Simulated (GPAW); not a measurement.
# Ti2AlGe3 (Amm2) in GPAW: single point with TB-mBJ

Aim: the single point of Ti2AlGe3 with TB-mBJ.

All numbers are computed with GPAW 26.7.0; they aren't measurements. Logs are shortened: lines on timing, memory, paths and dates and some standing lists are left out, and cuts for length are marked. The log counts tension as positive stress, the text compression.

**1. The structure**

The structure is orthorhombic, space group Amm2 (No. 38). The conventional cell has a = 3.674 Å, b = 3.674 Å, c = 14.059 Å, α = 90.00°, β = 90.00°, γ = 90.00°. Around Ge (site symmetry mm2) lie 2 Ge at 2.62 Å and 6 Ti at 2.64 to 2.97 Å. Around Ge (site symmetry mm2) lie 2 Ge at 2.62 Å and 6 Ti at 2.64 to 2.96 Å. Ge (site symmetry mm2) has 4 Al at 2.60 Å and 4 Ti at 2.79 to 2.83 Å as nearest neighbours. Ti (site symmetry mm2) has 8 Ge at 2.64 to 2.97 Å and 2 Al at 2.82 Å as nearest neighbours. Ti (site symmetry mm2) has 8 Ge at 2.64 to 2.96 Å and 2 Al at 2.80 Å as nearest neighbours. Al (site symmetry mm2) is surrounded by 4 Ge at 2.60 Å and 4 Ti at 2.80 to 2.82 Å.

The cell comes from a database or a generator and needn't be the stable form of this composition.

**2. Single point, TB-mBJ**

File run.py:

```python
from ase import Atoms
from ase.dft.bandgap import bandgap
from ase.io import write
from gpaw import GPAW, PW

atoms = Atoms(['Ge', 'Ge', 'Ge', 'Ti', 'Ti', 'Al'],
              cell=[[3.67442294, 0.0, 0.0],
                    [0.0, 1.83699802, 7.02926969],
                    [0.0, -1.83699802, 7.02926969]],
              scaled_positions=[[0.5, 0.43334498, 0.43334498],
                                [0.0, 0.56643401, 0.56643401],
                                [0.0, 0.24855863, 0.24855863],
                                [0.5, 0.09900961, 0.09900961],
                                [0.0, 0.90139129, 0.90139129],
                                [0.5, 0.75126048, 0.75126048]],
              pbc=True)

calc = GPAW(mode=PW(600),
            xc='TB09',
            kpts={'size': (6, 6, 6), 'gamma': True},
            occupations={'name': 'fermi-dirac', 'width': 0.05},
            nbands=38,
            convergence={'density': 1e-05, 'energy': 1e-05},
            eigensolver='cg',
            maxiter=150,
            txt='gpaw.txt')
atoms.calc = calc
energy = atoms.get_potential_energy()
calc.write('gs.gpw')
write('result.traj', atoms)
print('Fermi level:', round(calc.get_fermi_level(), 4), 'eV')
print(f'Gap: {bandgap(calc)[0]:.4f} eV, direct: {bandgap(calc, direct=True)[0]:.4f} eV')
```

Potentials or basis: GPAW PAW data sets for LDA (gpaw-data 1.2.1), pw.

Command:

```sh
OMP_NUM_THREADS=1 python run.py
```

gpaw.txt:

```text
___ ___ ___ _ _ _
 |   |   |_  | | | |
 | | | | | . | | | |
 |__ |  _|___|_____|  26.7.0
 |___|_|

Input parameters:
  convergence: {density: 1e-05,
                energy: 1e-05}
  eigensolver: cg
  kpts: {gamma: True,
         size: (6, 6, 6)}
  maxiter: 150
  mode: {ecut: 600.0,
         name: pw}
  nbands: 38
  occupations: {name: fermi-dirac,
                width: 0.05}
  xc: TB09

System changes: positions, numbers, cell, pbc, initial_charges, initial_magmoms

Initialize ...

species:
  Ge:
    name:    Germanium
    Z:       32.0
    valence: 4
    core:    28
    charge:  0.0  # [|e|]
    compensation charges:
      type: gauss
      rc: 0.32  # [Å]
      lmax: 2
    cutoffs:
      filter: 1.77  # [Å]
      core: 3.42  # [Å]
    projectors
    | kind |    occ | energy [eV] | rcut [Å] |
    |------|--------|-------------|----------|
    |   4s |  2.000 |     -11.940 |    1.005 |
    |   4p |  2.000 |      -4.047 |    1.005 |
    |    s |        |      15.272 |    1.005 |
    |    p |        |      23.164 |    1.005 |
    |    d |        |       0.000 |    1.005 |

    Using partial waves for Ge as LCAO basis

  Ti:
    name:    Titanium
    Z:       22.0
    valence: 12
    core:    10
    charge:  0.0  # [|e|]
    compensation charges:
      type: gauss
      rc: 0.38  # [Å]
      lmax: 2
    cutoffs:
      filter: 2.23  # [Å]
      core: 1.02  # [Å]
    projectors
    | kind |    occ | energy [eV] | rcut [Å] |
    |------|--------|-------------|----------|
    |   3s |  2.000 |     -62.257 |    1.270 |
    |   4s |  2.000 |      -4.593 |    1.270 |
    |   3p |  6.000 |     -38.791 |    1.058 |
    |   4p |  0.000 |      -1.536 |    1.058 |
    |   3d |  2.000 |      -4.463 |    1.058 |
    |    d |        |      22.748 |    1.058 |

    Using partial waves for Ti as LCAO basis

  Al:
    name:    Aluminium
    Z:       13.0
    valence: 3
    core:    10
    charge:  0.0  # [|e|]
    compensation charges:
      type: gauss
      rc: 0.34  # [Å]
      lmax: 2
    cutoffs:
      filter: 1.91  # [Å]
      core: 2.36  # [Å]
    projectors
    | kind |    occ | energy [eV] | rcut [Å] |
    |------|--------|-------------|----------|
    |   3s |  2.000 |      -7.830 |    1.085 |
    |   3p |  1.000 |      -2.783 |    1.085 |
    |    s |        |      19.382 |    1.085 |
    |    p |        |      24.428 |    1.085 |
    |    d |        |       0.000 |    1.085 |

    Using partial waves for Al as LCAO basis

Reference energy: -223979.772569  # eV

Spin-paired calculation

Convergence criteria:
 Maximum [total energy] change in last 3 cyles: 1e-05 eV / valence electron
 Maximum integral of absolute [dens]ity change: 1e-05 electrons / valence electron
 Maximum integral of absolute [eigenst]ate change: 4e-08 eV^2 / valence electron
 Maximum number of scf [iter]ations: 150
 (Square brackets indicate name in SCF output, whereas a 'c' in
 the SCF output indicates the quantity has converged.)

Symmetries present (total): 4

  ( 1  0  0)  ( 1  0  0)  (-1  0  0)  (-1  0  0)
  ( 0  1  0)  ( 0  0  1)  ( 0  1  0)  ( 0  0  1)
  ( 0  0  1)  ( 0  1  0)  ( 0  0  1)  ( 0  1  0)

216 k-points: 6 x 6 x 6 Monkhorst-Pack grid + [1/12,1/12,1/12]
52 k-points in the irreducible part of the Brillouin zone
       k-points in crystal coordinates                weights
   0:     0.00000000    0.00000000    0.00000000          1/216
   1:     0.00000000    0.16666667   -0.16666667          2/216
   2:     0.00000000    0.16666667    0.00000000          4/216
   3:     0.00000000    0.16666667    0.16666667          2/216
   4:     0.00000000    0.33333333   -0.33333333          2/216
   5:     0.00000000    0.33333333   -0.16666667          4/216
   6:     0.00000000    0.33333333    0.00000000          4/216
   7:     0.00000000    0.33333333    0.16666667          4/216
   8:     0.00000000    0.33333333    0.33333333          2/216
   9:     0.00000000    0.50000000    0.00000000          2/216
          ...
  51:     0.50000000    0.50000000    0.50000000          1/216

Wave functions: Plane wave expansion
  Cutoff energy: 600.000 eV
  Number of coefficients (min, max): 3149, 3213
  Pulay-stress correction: 0.000000 eV/Ang^3 (de/decut=0.000000)
  Using FFTW library
  ScaLapack parameters: grid=1x1, blocksize=None
  Wavefunction extrapolation:
    Improved wavefunction reuse through dual PAW basis

Occupation numbers: Fermi-Dirac:
  width: 0.0500  # eV

Eigensolver
   CG(niter=4, rtol=3.0e-01)

Densities:
  Coarse grid: 21*42*42 grid
  Fine grid: 42*84*84 grid
  Total Charge: 0.000000

Density mixing:
  Method: separate
  Backend: msr1
  Linear mixing parameter: 0.05
  old densities: 10
  Width of damping distribution: 1.1
  Damping of long wavelength oscillations: 20

Hamiltonian:
  XC and Coulomb potentials evaluated on a 42*84*84 grid
  Using the TB09 Exchange-Correlation functional
  External potential:
    NoExternalPotential

XC parameters: TB09 with 2 nearest neighbor stencil

Number of atoms: 6
Number of atomic orbitals: 42
Number of bands in calculation: 38
Number of valence electrons: 39
Bands to converge: occupied

... initialized

Initializing position-dependent things.

Density initialized from atomic densities
Creating initial wave functions:
  38 bands from LCAO basis set

       Ti

           Al

       Ge

           Ge

       Ge

           Ti

Atomic positions and initial magnetic moments

Positions:
   0 Ge     1.837211    0.000000    6.092197    ( 0.0000,  0.0000,  0.0000)
   1 Ge     0.000000   -0.000000    7.963235    ( 0.0000,  0.0000,  0.0000)
   2 Ge     0.000000    0.000000    3.494371    ( 0.0000,  0.0000,  0.0000)
   3 Ti     1.837211    0.000000    1.391931    ( 0.0000,  0.0000,  0.0000)
   4 Ti     0.000000   -0.000000   12.672245    ( 0.0000,  0.0000,  0.0000)
   5 Al     1.837211   -0.000000   10.561625    ( 0.0000,  0.0000,  0.0000)

Unit cell:
           periodic     x           y           z      points  spacing
  1. axis:    yes    3.674423    0.000000    0.000000    21     0.1750
  2. axis:    yes    0.000000    1.836998    7.029270    42     0.0846
  3. axis:    yes    0.000000   -1.836998    7.029270    42     0.0846

  Lengths:   3.674423   7.265342   7.265342
  Angles:   29.291737  90.000000  90.000000

Effective grid spacing dv^(1/3) = 0.1368

iter:   1  8889.424185
iter:   2  8897.676602   +1.95  -0.73
iter:   3  8901.360389   +1.33  -0.90
iter:   4  8901.077309   +0.58  -1.19
iter:   5  8902.872641   +0.07  -1.18
iter:   6  8904.290541   -0.20  -1.34
iter:   7  8906.292922   -1.21  -1.46
iter:   8  8910.028135   -1.14  -1.53
iter:   9  8912.607983   -0.56  -1.80
iter:  10  8912.370761   -1.38  -1.86
[... 92 further cycles ...]
iter: 103  8910.536836c  -5.11  -4.17
iter: 104  8910.536834c  -5.52  -4.68
iter: 105  8910.536836c  -5.83  -4.60
iter: 106  8910.536798c  -6.07  -5.08c
iter: 107  8910.536809c  -6.38  -5.00
iter: 108  8910.536777c  -6.68  -5.88c
iter: 109  8910.536778c  -6.91  -5.80c
iter: 110  8910.536754c  -7.16  -5.72c
iter: 111  8910.536781c  -7.39  -5.64c
iter: 112  8910.536779c  -7.60c -5.56c

Converged after 112 iterations.

Dipole moment: (-0.000000, -0.000000, -0.710609) |e|*Ang

Energy contributions relative to reference atoms: (reference = -223979.772569)

Kinetic:        +59.770896
Potential:      -47.272490
External:        +0.000000
XC:            +8900.030449
Entropy (-ST):   -0.020307
Local:           -1.981922
SIC:             +0.000000
--------------------------
Free energy:   +8910.526626
Extrapolated:  +8910.536779

Showing only first 2 kpts
 Kpt  Band  Eigenvalues  Occupancy
  0    17      7.82183    2.00000
  0    18      7.96440    2.00000
  0    19      9.83282    0.00001
  0    20     10.07821    0.00000

  1    17      8.22111    2.00000
  1    18      8.55419    1.99999
  1    19      9.09777    1.72666
  1    20     10.03898    0.00000

Fermi level: 9.18993

No gap
No difference between direct/indirect transitions
Writing to gs.gpw (mode='')
```

stdout:

```text
Fermi level: 9.1899 eV
Gap: 0.0000 eV, direct: 0.0000 eV
```

It took 30 min on 1 thread of Arm Neoverse V2, shared host; peak memory 0.52 GiB.

What came out:

* Band gap on the k mesh: none (metal or under the smearing width)

Caveat: a model potential gives levels but no total energy.
